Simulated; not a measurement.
# GaAsH (doublet): PBE, BLYP, r2SCAN, B97M-V, PBE0, B3LYP, wB97M-V over vertical spin and charge gaps, def2-QZVPP

Aim: run GaAsH (doublet) with these functionals over vertical spin and charge gaps, and hold them against the top wave-function level at the same points.

The runs use an electronic-structure code, Gaussian basis; def2-QZVPP, all electrons in the functionals.

Plan: PBE, BLYP, r2SCAN, B97M-V, PBE0, B3LYP, wB97M-V, at charge 0, doublet; charge 0, quartet; charge 1, singlet; charge 1, triplet.

8 further runs of the same task are left out: 8 set aside as unsound or not needed.

### 1 The system

The geometry is a PBE0/def2-TZVP stationary point (not a proven minimum). No spin-orbit coupling is included. The filled d shell of Ga, As may be among the frozen orbitals whatever the setting's name suggests; the logs give the count.

3 atoms, charge 0, spin multiplicity 2.

Atoms are counted from 1 here; the program's logs count them from 0.

Bond lengths: Ga1–As2 2.222 Å, Ga1–H3 1.556 Å. Angles: As2–Ga1–H3 180.0°.

No dispersion term is added; B97M-V, wB97M-V hold VV10 nonlocal correlation. B3LYP takes the VWN-RPA correlation.

The geometry shown and the zero of energy belong to the point charge 0, doublet. The yardstick, RCCSD(T), and other wave-function levels (R restricted, U unrestricted, valence and pair active spaces) come from earlier runs.

### 2 PBE, charge 0, doublet

in.yaml

```yaml
crystal:
  periodic: [false, false, false]
  atoms:
    - {symbol: Ga, position_ang: [0.000000, 0.000000, 0.222200]}
    - {symbol: As, position_ang: [0.000000, 0.000000, -2.000200]}
    - {symbol: H, position_ang: [0.000000, 0.000000, 1.778000]}
basis:
  gaussian: {orbitals: "def2-QZVPP.json"}
magnetization: {spin_polarized: true, initial_magnetization: 1}
hamiltonian: {xc: {name: PBE}}
output: {orbitals: {seedname: orbitals}}
```

Run with:

```console
$ dft run in.yaml --threads 1 --pin off --events-out ev --progress --plain --max-ram 2393MiB
```

What it wrote, shortened:

```text
Functional definition: PBE
  name "PBE"
  cite "Perdew, Burke & Ernzerhof, Phys. Rev. Lett. 77, 3865 (1996) doi:10.1103/PhysRevLett.77.3865"
  parent pbe
[...]
1062 factors; their error is unknown
[...]
mean field -113220.16447601 eV, -4160.7643011096 hartree, gradient 2.3e-5 eV, S^2 0.754318; 1 other end points of the search recorded, 0 dependent functions left out
reference -113220.16451425 eV, -4160.7643025147 hartree; 33, 32 occupied and 175, 176 virtual orbitals, 1062 factors
Total energy: -113220.16451425 eV, -4160.7643025147 hartree
```

Run time: 11 s. Hardware: 1 thread of Arm Neoverse V2, shared host; peak memory 0.47 GiB.

From the report: ⟨S²⟩ of the determinant 0.754 (pure doublet: 0.75).

### 3 PBE, charge 0, quartet

in.yaml, as its differences from that of step 2:

```diff
@@ -8,3 +8,3 @@
   gaussian: {orbitals: "def2-QZVPP.json"}
-magnetization: {spin_polarized: true, initial_magnetization: 1}
+magnetization: {spin_polarized: true, initial_magnetization: 3}
 hamiltonian: {xc: {name: PBE}}
```

Same command.

What it wrote, shortened:

```text
Functional definition: PBE
  name "PBE"
  cite "Perdew, Burke & Ernzerhof, Phys. Rev. Lett. 77, 3865 (1996) doi:10.1103/PhysRevLett.77.3865"
  parent pbe
[...]
1062 factors; their error is unknown
[...]
mean field -113217.71843568 eV, -4160.6744107856 hartree, gradient 2.0e-5 eV, S^2 3.757165; 10 other end points of the search recorded, 0 dependent functions left out
reference -113217.71847686 eV, -4160.6744122987 hartree; 34, 31 occupied and 174, 177 virtual orbitals, 1062 factors
Total energy: -113217.71847686 eV, -4160.6744122987 hartree
```

Wall time 36 s (1 thread of Arm Neoverse V2, shared host); peak memory 0.53 GiB.

From the report: ⟨S²⟩ of the determinant 3.757 (pure quartet: 3.75).

From charge 0, doublet: +2.446 eV.

### 4 PBE, charge 1, singlet

in.yaml, as its differences from that of step 3:

```diff
@@ -8,3 +8,4 @@
   gaussian: {orbitals: "def2-QZVPP.json"}
-magnetization: {spin_polarized: true, initial_magnetization: 3}
+total_charge: 1
+magnetization: {spin_polarized: true, initial_magnetization: 0}
 hamiltonian: {xc: {name: PBE}}
```

Same command.

What it wrote, shortened:

```text
Functional definition: PBE
  name "PBE"
  cite "Perdew, Burke & Ernzerhof, Phys. Rev. Lett. 77, 3865 (1996) doi:10.1103/PhysRevLett.77.3865"
  parent pbe
[...]
1062 factors; their error is unknown
[...]
mean field -113212.07860538 eV, -4160.4671508448 hartree, gradient 1.7e-5 eV, S^2 1.005375; 10 other end points of the search recorded, 0 dependent functions left out
reference -113212.07864721 eV, -4160.4671523818 hartree; 32, 32 occupied and 176, 176 virtual orbitals, 1062 factors
Total energy: -113212.07864721 eV, -4160.4671523818 hartree
```

It took 41 s on 1 thread of Arm Neoverse V2, shared host; peak memory 0.54 GiB.

From the report: ⟨S²⟩ of the determinant 1.005 (pure singlet: 0.00). The determinant is far from a pure spin state, so its energy mixes those of several spin states (harmless only where they are near-degenerate, as at dissociation).

From charge 0, doublet: +8.086 eV.

### 5 PBE, charge 1, triplet

in.yaml, as its differences from that of step 4:

```diff
@@ -9,3 +9,3 @@
 total_charge: 1
-magnetization: {spin_polarized: true, initial_magnetization: 0}
+magnetization: {spin_polarized: true, initial_magnetization: 2}
 hamiltonian: {xc: {name: PBE}}
```

The command is unchanged.

What it wrote, shortened:

```text
Functional definition: PBE
  name "PBE"
  cite "Perdew, Burke & Ernzerhof, Phys. Rev. Lett. 77, 3865 (1996) doi:10.1103/PhysRevLett.77.3865"
  parent pbe
[...]
1062 factors; their error is unknown
[...]
mean field -113212.36443020 eV, -4160.4776547129 hartree, gradient 4.3e-5 eV, S^2 2.004012; 0 other end points of the search recorded, 0 dependent functions left out
reference -113212.36447419 eV, -4160.4776563295 hartree; 33, 31 occupied and 175, 177 virtual orbitals, 1062 factors
Total energy: -113212.36447419 eV, -4160.4776563295 hartree
```

Wall time 5.5 s (1 thread of Arm Neoverse V2, shared host); peak memory 0.28 GiB.

From the report: ⟨S²⟩ of the determinant 2.004 (pure triplet: 2.00).

From charge 0, doublet: +7.800 eV.

### 6 BLYP, charge 0, doublet

in.yaml, as its differences from that of step 5:

```diff
@@ -8,5 +8,3 @@
   gaussian: {orbitals: "def2-QZVPP.json"}
-total_charge: 1
-magnetization: {spin_polarized: true, initial_magnetization: 2}
-hamiltonian: {xc: {name: PBE}}
-output: {orbitals: {seedname: orbitals}}
+magnetization: {spin_polarized: true, initial_magnetization: 1}
+hamiltonian: {xc: {name: BLYP}}
```

The command is unchanged.

What it wrote, shortened:

```text
Functional definition: BLYP
  name "BLYP"
  cite "Becke, Phys. Rev. A 38, 3098 (1988) doi:10.1103/PhysRevA.38.3098"
  cite "Lee, Yang & Parr, Phys. Rev. B 37, 785 (1988) doi:10.1103/PhysRevB.37.785"
[...]
1062 factors; their error is unknown
[...]
mean field -113240.69039485 eV, -4161.5186147141 hartree, gradient 3.1e-5 eV, S^2 0.752924; 1 other end points of the search recorded, 0 dependent functions left out
reference -113240.69066769 eV, -4161.5186247406 hartree; 33, 32 occupied and 175, 176 virtual orbitals, 1062 factors
Total energy: -113240.69066769 eV, -4161.5186247406 hartree
```

It took 11 s on 1 thread of Arm Neoverse V2, shared host; peak memory 0.47 GiB.

From the report: ⟨S²⟩ of the determinant 0.753 (pure doublet: 0.75).

### 7 BLYP, charge 0, quartet

in.yaml, as its differences from that of step 6:

```diff
@@ -8,3 +8,3 @@
   gaussian: {orbitals: "def2-QZVPP.json"}
-magnetization: {spin_polarized: true, initial_magnetization: 1}
+magnetization: {spin_polarized: true, initial_magnetization: 3}
 hamiltonian: {xc: {name: BLYP}}
```

The command is unchanged.

What it wrote, shortened:

```text
Functional definition: BLYP
  name "BLYP"
  cite "Becke, Phys. Rev. A 38, 3098 (1988) doi:10.1103/PhysRevA.38.3098"
  cite "Lee, Yang & Parr, Phys. Rev. B 37, 785 (1988) doi:10.1103/PhysRevB.37.785"
[...]
1062 factors; their error is unknown
[...]
mean field -113238.08760391 eV, -4161.4229639112 hartree, gradient 7.7e-6 eV, S^2 3.754682; 11 other end points of the search recorded, 0 dependent functions left out
reference -113238.08787368 eV, -4161.4229738252 hartree; 34, 31 occupied and 174, 177 virtual orbitals, 1062 factors
Total energy: -113238.08787368 eV, -4161.4229738252 hartree
```

It took 41 s on 1 thread of Arm Neoverse V2, shared host; peak memory 0.52 GiB.

From the report: ⟨S²⟩ of the determinant 3.755 (pure quartet: 3.75).

From charge 0, doublet: +2.603 eV.

### 8 BLYP, charge 1, singlet

in.yaml, as its differences from that of step 7:

```diff
@@ -8,3 +8,4 @@
   gaussian: {orbitals: "def2-QZVPP.json"}
-magnetization: {spin_polarized: true, initial_magnetization: 3}
+total_charge: 1
+magnetization: {spin_polarized: true, initial_magnetization: 0}
 hamiltonian: {xc: {name: BLYP}}
```

The command is unchanged.

What it wrote, shortened:

```text
Functional definition: BLYP
  name "BLYP"
  cite "Becke, Phys. Rev. A 38, 3098 (1988) doi:10.1103/PhysRevA.38.3098"
  cite "Lee, Yang & Parr, Phys. Rev. B 37, 785 (1988) doi:10.1103/PhysRevB.37.785"
[...]
1062 factors; their error is unknown
[...]
mean field -113232.72907401 eV, -4161.2260415695 hartree, gradient 1.4e-5 eV, S^2 1.003711; 12 other end points of the search recorded, 0 dependent functions left out
reference -113232.72935847 eV, -4161.2260520233 hartree; 32, 32 occupied and 176, 176 virtual orbitals, 1062 factors
Total energy: -113232.72935847 eV, -4161.2260520233 hartree
```

Wall time 45 s (1 thread of Arm Neoverse V2, shared host); peak memory 0.53 GiB.

From the report: ⟨S²⟩ of the determinant 1.004 (pure singlet: 0.00). The determinant is far from a pure spin state, so its energy mixes those of several spin states (harmless only where they are near-degenerate, as at dissociation).

From charge 0, doublet: +7.961 eV.

### 9 BLYP, charge 1, triplet

in.yaml, as its differences from that of step 8:

```diff
@@ -9,3 +9,3 @@
 total_charge: 1
-magnetization: {spin_polarized: true, initial_magnetization: 0}
+magnetization: {spin_polarized: true, initial_magnetization: 2}
 hamiltonian: {xc: {name: BLYP}}
```

Launched as before.

What it wrote, shortened:

```text
Functional definition: BLYP
  name "BLYP"
  cite "Becke, Phys. Rev. A 38, 3098 (1988) doi:10.1103/PhysRevA.38.3098"
  cite "Lee, Yang & Parr, Phys. Rev. B 37, 785 (1988) doi:10.1103/PhysRevB.37.785"
[...]
1062 factors; their error is unknown
[...]
mean field -113232.94110861 eV, -4161.2338336974 hartree, gradient 7.2e-5 eV, S^2 2.002736; 0 other end points of the search recorded, 0 dependent functions left out
reference -113232.94139469 eV, -4161.2338442105 hartree; 33, 31 occupied and 175, 177 virtual orbitals, 1062 factors
Total energy: -113232.94139469 eV, -4161.2338442105 hartree
```

Wall time 6.5 s (1 thread of Arm Neoverse V2, shared host); peak memory 0.28 GiB.

From the report: ⟨S²⟩ of the determinant 2.003 (pure triplet: 2.00).

From charge 0, doublet: +7.749 eV.

### 10 r2SCAN, charge 0, doublet

in.yaml, as its differences from that of step 9:

```diff
@@ -8,4 +8,3 @@
   gaussian: {orbitals: "def2-QZVPP.json"}
-total_charge: 1
-magnetization: {spin_polarized: true, initial_magnetization: 2}
-hamiltonian: {xc: {name: BLYP}}
+magnetization: {spin_polarized: true, initial_magnetization: 1}
+hamiltonian: {xc: {name: r2SCAN}}
```

Same command.

What it wrote, shortened:

```text
Functional definition: r2SCAN
  name "r2SCAN"
  cite "Furness, Kaplan, Ning, Perdew & Sun, J. Phys. Chem. Lett. 11, 8208 (2020) doi:10.1021/acs.jpclett.0c02405"
  cite "Furness, Kaplan, Ning, Perdew & Sun, J. Phys. Chem. Lett. 11, 9248 (2020) doi:10.1021/acs.jpclett.0c03077"
  parent r2scan
[...]
1062 factors; their error is unknown
[...]
mean field -113236.50452534 eV, -4161.3647868469 hartree, gradient 3.5e-5 eV, S^2 0.759225; 3 other end points of the search recorded, 0 dependent functions left out
reference -113236.50454418 eV, -4161.3647875391 hartree; 33, 32 occupied and 175, 176 virtual orbitals, 1062 factors
Total energy: -113236.50454418 eV, -4161.3647875391 hartree
```

Wall time 25 s (1 thread of Arm Neoverse V2, shared host); peak memory 0.49 GiB.

From the report: ⟨S²⟩ of the determinant 0.759 (pure doublet: 0.75).

### 11 r2SCAN, charge 0, quartet

in.yaml, as its differences from that of step 10:

```diff
@@ -8,3 +8,3 @@
   gaussian: {orbitals: "def2-QZVPP.json"}
-magnetization: {spin_polarized: true, initial_magnetization: 1}
+magnetization: {spin_polarized: true, initial_magnetization: 3}
 hamiltonian: {xc: {name: r2SCAN}}
```

Launched as before.

What it wrote, shortened:

```text
Functional definition: r2SCAN
  name "r2SCAN"
  cite "Furness, Kaplan, Ning, Perdew & Sun, J. Phys. Chem. Lett. 11, 8208 (2020) doi:10.1021/acs.jpclett.0c02405"
  cite "Furness, Kaplan, Ning, Perdew & Sun, J. Phys. Chem. Lett. 11, 9248 (2020) doi:10.1021/acs.jpclett.0c03077"
  parent r2scan
[...]
1062 factors; their error is unknown
[...]
mean field -113234.18686206 eV, -4161.2796142923 hartree, gradient 3.8e-5 eV, S^2 3.766053; 6 other end points of the search recorded, 0 dependent functions left out
reference -113234.18688132 eV, -4161.2796150001 hartree; 34, 31 occupied and 174, 177 virtual orbitals, 1062 factors
Total energy: -113234.18688132 eV, -4161.2796150001 hartree
```

Run time: 43 s. Hardware: 1 thread of Arm Neoverse V2, shared host; peak memory 0.51 GiB.

From the report: ⟨S²⟩ of the determinant 3.766 (pure quartet: 3.75).

From charge 0, doublet: +2.318 eV.

### 12 r2SCAN, charge 1, singlet

in.yaml, as its differences from that of step 11:

```diff
@@ -8,3 +8,4 @@
   gaussian: {orbitals: "def2-QZVPP.json"}
-magnetization: {spin_polarized: true, initial_magnetization: 3}
+total_charge: 1
+magnetization: {spin_polarized: true, initial_magnetization: 0}
 hamiltonian: {xc: {name: r2SCAN}}
```

Same command.

What it wrote, shortened:

```text
Functional definition: r2SCAN
  name "r2SCAN"
  cite "Furness, Kaplan, Ning, Perdew & Sun, J. Phys. Chem. Lett. 11, 8208 (2020) doi:10.1021/acs.jpclett.0c02405"
  cite "Furness, Kaplan, Ning, Perdew & Sun, J. Phys. Chem. Lett. 11, 9248 (2020) doi:10.1021/acs.jpclett.0c03077"
  parent r2scan
[...]
1062 factors; their error is unknown
[...]
mean field -113228.45878353 eV, -4161.0691112890 hartree, gradient 1.0e-5 eV, S^2 1.012178; 7 other end points of the search recorded, 0 dependent functions left out
reference -113228.45880014 eV, -4161.0691118994 hartree; 32, 32 occupied and 176, 176 virtual orbitals, 1062 factors
Total energy: -113228.45880014 eV, -4161.0691118994 hartree
```

It took 87 s on 1 thread of Arm Neoverse V2, shared host; peak memory 0.62 GiB.

From the report: ⟨S²⟩ of the determinant 1.012 (pure singlet: 0.00). The determinant is far from a pure spin state, so its energy mixes those of several spin states (harmless only where they are near-degenerate, as at dissociation).

From charge 0, doublet: +8.046 eV.

### 13 r2SCAN, charge 1, triplet

in.yaml, as its differences from that of step 12:

```diff
@@ -9,3 +9,3 @@
 total_charge: 1
-magnetization: {spin_polarized: true, initial_magnetization: 0}
+magnetization: {spin_polarized: true, initial_magnetization: 2}
 hamiltonian: {xc: {name: r2SCAN}}
```

Launched as before.

What it wrote, shortened:

```text
Functional definition: r2SCAN
  name "r2SCAN"
  cite "Furness, Kaplan, Ning, Perdew & Sun, J. Phys. Chem. Lett. 11, 8208 (2020) doi:10.1021/acs.jpclett.0c02405"
  cite "Furness, Kaplan, Ning, Perdew & Sun, J. Phys. Chem. Lett. 11, 9248 (2020) doi:10.1021/acs.jpclett.0c03077"
  parent r2scan
[...]
1062 factors; their error is unknown
[...]
mean field -113228.70019050 eV, -4161.0779828315 hartree, gradient 4.1e-5 eV, S^2 2.007405; 0 other end points of the search recorded, 0 dependent functions left out
reference -113228.70020740 eV, -4161.0779834523 hartree; 33, 31 occupied and 175, 177 virtual orbitals, 1062 factors
Total energy: -113228.70020740 eV, -4161.0779834523 hartree
```

It took 14 s on 1 thread of Arm Neoverse V2, shared host; peak memory 0.32 GiB.

From the report: ⟨S²⟩ of the determinant 2.007 (pure triplet: 2.00).

From charge 0, doublet: +7.804 eV.

### 14 B97M-V, charge 0, doublet

in.yaml, as its differences from that of step 13:

```diff
@@ -8,4 +8,3 @@
   gaussian: {orbitals: "def2-QZVPP.json"}
-total_charge: 1
-magnetization: {spin_polarized: true, initial_magnetization: 2}
-hamiltonian: {xc: {name: r2SCAN}}
+magnetization: {spin_polarized: true, initial_magnetization: 1}
+hamiltonian: {xc: {name: B97M-V}}
```

Same command.

What it wrote, shortened:

```text
Functional definition: B97M-V
  name "B97M-V"
  cite "Mardirossian & Head-Gordon, J. Chem. Phys. 142, 074111 (2015) doi:10.1063/1.4907719"
  cite "Becke, J. Chem. Phys. 107, 8554 (1997) doi:10.1063/1.475007"
  cite "Vydrov & Van Voorhis, J. Chem. Phys. 133, 244103 (2010) doi:10.1063/1.3521275"
  # Of w^i u^j: cxij and so on, Table III.
[...]
  gx(w, u) = cx00 + cx01*u + cx02*u^2 + (cx10 + cx11*u)*w
[...]
      + integral(e_c_pw_mod_opposite_spin*gos(b97_w_opposite, b97_u_opposite)) + vv10(b, c)
1062 factors; their error is unknown
[...]
mean field -113215.58284683 eV, -4160.5959293426 hartree, gradient 6.9e-5 eV, S^2 0.755832; 1 other end points of the search recorded, 0 dependent functions left out
reference -113215.58290277 eV, -4160.5959313984 hartree; 33, 32 occupied and 175, 176 virtual orbitals, 1062 factors
Total energy: -113215.58290277 eV, -4160.5959313984 hartree
```

Wall time 34 s (1 thread of Arm Neoverse V2, shared host); peak memory 0.56 GiB.

From the report: ⟨S²⟩ of the determinant 0.756 (pure doublet: 0.75).

### 15 B97M-V, charge 0, quartet

in.yaml, as its differences from that of step 14:

```diff
@@ -8,3 +8,3 @@
   gaussian: {orbitals: "def2-QZVPP.json"}
-magnetization: {spin_polarized: true, initial_magnetization: 1}
+magnetization: {spin_polarized: true, initial_magnetization: 3}
 hamiltonian: {xc: {name: B97M-V}}
```

Launched as before.

What it wrote, shortened:

```text
Functional definition: B97M-V
  name "B97M-V"
  cite "Mardirossian & Head-Gordon, J. Chem. Phys. 142, 074111 (2015) doi:10.1063/1.4907719"
  cite "Becke, J. Chem. Phys. 107, 8554 (1997) doi:10.1063/1.475007"
  cite "Vydrov & Van Voorhis, J. Chem. Phys. 133, 244103 (2010) doi:10.1063/1.3521275"
  # Of w^i u^j: cxij and so on, Table III.
[...]
  gx(w, u) = cx00 + cx01*u + cx02*u^2 + (cx10 + cx11*u)*w
[...]
      + integral(e_c_pw_mod_opposite_spin*gos(b97_w_opposite, b97_u_opposite)) + vv10(b, c)
1062 factors; their error is unknown
[...]
mean field -113213.10499652 eV, -4160.5048700235 hartree, gradient 2.4e-5 eV, S^2 3.759548; 6 other end points of the search recorded, 0 dependent functions left out
reference -113213.10505657 eV, -4160.5048722303 hartree; 34, 31 occupied and 174, 177 virtual orbitals, 1062 factors
Total energy: -113213.10505657 eV, -4160.5048722303 hartree
```

Run time: 71 s. Hardware: 1 thread of Arm Neoverse V2, shared host; peak memory 0.65 GiB.

From the report: ⟨S²⟩ of the determinant 3.760 (pure quartet: 3.75).

From charge 0, doublet: +2.478 eV.

### 16 B97M-V, charge 1, singlet

in.yaml, as its differences from that of step 15:

```diff
@@ -8,3 +8,4 @@
   gaussian: {orbitals: "def2-QZVPP.json"}
-magnetization: {spin_polarized: true, initial_magnetization: 3}
+total_charge: 1
+magnetization: {spin_polarized: true, initial_magnetization: 0}
 hamiltonian: {xc: {name: B97M-V}}
```

Same command.

What it wrote, shortened:

```text
Functional definition: B97M-V
  name "B97M-V"
  cite "Mardirossian & Head-Gordon, J. Chem. Phys. 142, 074111 (2015) doi:10.1063/1.4907719"
  cite "Becke, J. Chem. Phys. 107, 8554 (1997) doi:10.1063/1.475007"
  cite "Vydrov & Van Voorhis, J. Chem. Phys. 133, 244103 (2010) doi:10.1063/1.3521275"
  # Of w^i u^j: cxij and so on, Table III.
[...]
  gx(w, u) = cx00 + cx01*u + cx02*u^2 + (cx10 + cx11*u)*w
[...]
      + integral(e_c_pw_mod_opposite_spin*gos(b97_w_opposite, b97_u_opposite)) + vv10(b, c)
1062 factors; their error is unknown
[...]
mean field -113207.54940679 eV, -4160.3007058664 hartree, gradient 8.3e-6 eV, S^2 1.007780; 9 other end points of the search recorded, 0 dependent functions left out
reference -113207.54946708 eV, -4160.3007080821 hartree; 32, 32 occupied and 176, 176 virtual orbitals, 1062 factors
Total energy: -113207.54946708 eV, -4160.3007080821 hartree
```

Wall time 2.3 min (1 thread of Arm Neoverse V2, shared host); peak memory 0.66 GiB.

From the report: ⟨S²⟩ of the determinant 1.008 (pure singlet: 0.00). The determinant is far from a pure spin state, so its energy mixes those of several spin states (harmless only where they are near-degenerate, as at dissociation).

From charge 0, doublet: +8.033 eV.

### 17 B97M-V, charge 1, triplet

in.yaml, as its differences from that of step 16:

```diff
@@ -9,3 +9,3 @@
 total_charge: 1
-magnetization: {spin_polarized: true, initial_magnetization: 0}
+magnetization: {spin_polarized: true, initial_magnetization: 2}
 hamiltonian: {xc: {name: B97M-V}}
```

Same command.

What it wrote, shortened:

```text
Functional definition: B97M-V
  name "B97M-V"
  cite "Mardirossian & Head-Gordon, J. Chem. Phys. 142, 074111 (2015) doi:10.1063/1.4907719"
  cite "Becke, J. Chem. Phys. 107, 8554 (1997) doi:10.1063/1.475007"
  cite "Vydrov & Van Voorhis, J. Chem. Phys. 133, 244103 (2010) doi:10.1063/1.3521275"
  # Of w^i u^j: cxij and so on, Table III.
[...]
  gx(w, u) = cx00 + cx01*u + cx02*u^2 + (cx10 + cx11*u)*w
[...]
      + integral(e_c_pw_mod_opposite_spin*gos(b97_w_opposite, b97_u_opposite)) + vv10(b, c)
1062 factors; their error is unknown
[...]
mean field -113207.85497816 eV, -4160.3119354071 hartree, gradient 6.7e-5 eV, S^2 2.005941; 0 other end points of the search recorded, 0 dependent functions left out
reference -113207.85504075 eV, -4160.3119377072 hartree; 33, 31 occupied and 175, 177 virtual orbitals, 1062 factors
Total energy: -113207.85504075 eV, -4160.3119377072 hartree
```

Run time: 22 s. Hardware: 1 thread of Arm Neoverse V2, shared host; peak memory 0.39 GiB.

From the report: ⟨S²⟩ of the determinant 2.006 (pure triplet: 2.00).

From charge 0, doublet: +7.728 eV.

(Continued in part 2 of 2.)
